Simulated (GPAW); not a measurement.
Set up this calculation in GPAW 26.7.0, as an ASE script.

```
Task                : single point
Functional          : PBEsol
Potentials or basis : PAW data sets generated in the run's folder for this functional
Cutoff              : 600 eV
Basis               : pw
k mesh              : 6 × 6 × 4
Occupations         : fermi-dirac, width 0.05 eV
Spin                : no spin polarisation
Maxiter             : 120
Convergence         : default
```

The system is HfTaNO3.

```
Ta Hf O N
1.0
     3.52345    0.00000    0.00000
     0.00000    3.58959    0.00000
     0.00000    0.00000    5.29425
Ta Hf O N
1 1 3 1
Cartesian
  1.7617 1.7948 4.0272
  0.0000 0.0000 1.2604
  0.0000 1.7948 0.3135
  1.7617 0.0000 2.3208
  0.0000 1.7948 3.0421
  1.7617 0.0000 4.9188
```

The cell comes from a database or a generator and needn't be the stable form of this composition.

The input as run:

run.py

```python
from ase import Atoms
from ase.dft.bandgap import bandgap
from ase.io import write
from ase.units import GPa
from gpaw import GPAW, PW, setup_paths

setup_paths.insert(0, '.')

atoms = Atoms(['Ta', 'Hf', 'O', 'O', 'O', 'N'],
              cell=[[3.523455, 0.0, 0.0],
                    [0.0, 3.589589, 0.0],
                    [0.0, 0.0, 5.294251]],
              scaled_positions=[[0.5, 0.5, 0.760672],
                                [0.0, 0.0, 0.238067],
                                [0.0, 0.5, 0.059211],
                                [0.5, 0.0, 0.438362],
                                [0.0, 0.5, 0.57461],
                                [0.5, 0.0, 0.929078]],
              pbc=True)

calc = GPAW(mode=PW(600),
            xc='PBEsol',
            kpts={'size': (6, 6, 4), 'gamma': True},
            occupations={'name': 'fermi-dirac', 'width': 0.05},
            nbands=43,
            maxiter=120,
            txt='gpaw.txt')
atoms.calc = calc
energy = atoms.get_potential_energy()
forces = atoms.get_forces()
stress = atoms.get_stress()
calc.write('gs.gpw')
write('result.traj', atoms)
print(f'Energy: {energy:.6f} eV')
print('Forces (eV/A):')
print(forces.round(4))
print('Stress (GPa):', (stress / GPa).round(3))
print('Fermi level:', round(calc.get_fermi_level(), 4), 'eV')
print(f'Gap: {bandgap(calc)[0]:.4f} eV, direct: {bandgap(calc, direct=True)[0]:.4f} eV')
```

Potentials or basis: PAW data sets generated in the run's folder for this functional, pw.

Command:

```console
$ gpaw-setup -f PBEsol Hf N O Ta
$ OMP_NUM_THREADS=1 python run.py
```

It gave:

| Item | Value |
| --- | --- |
| Pressure | -13.0 GPa |
| Largest force | 0.235 eV/Å |
| Band gap on the k mesh | 1.83 eV, indirect (least direct gap 1.94 eV) |

Caveat: the cutoff is short for stress and forces, so pressures can be off by a GPa or more; spin-orbit coupling is left out, which moves the levels of the heavy elements.

Wall time 85 s on 1 thread of Arm Neoverse V2, on a shared host, peak memory 0.27 GiB.
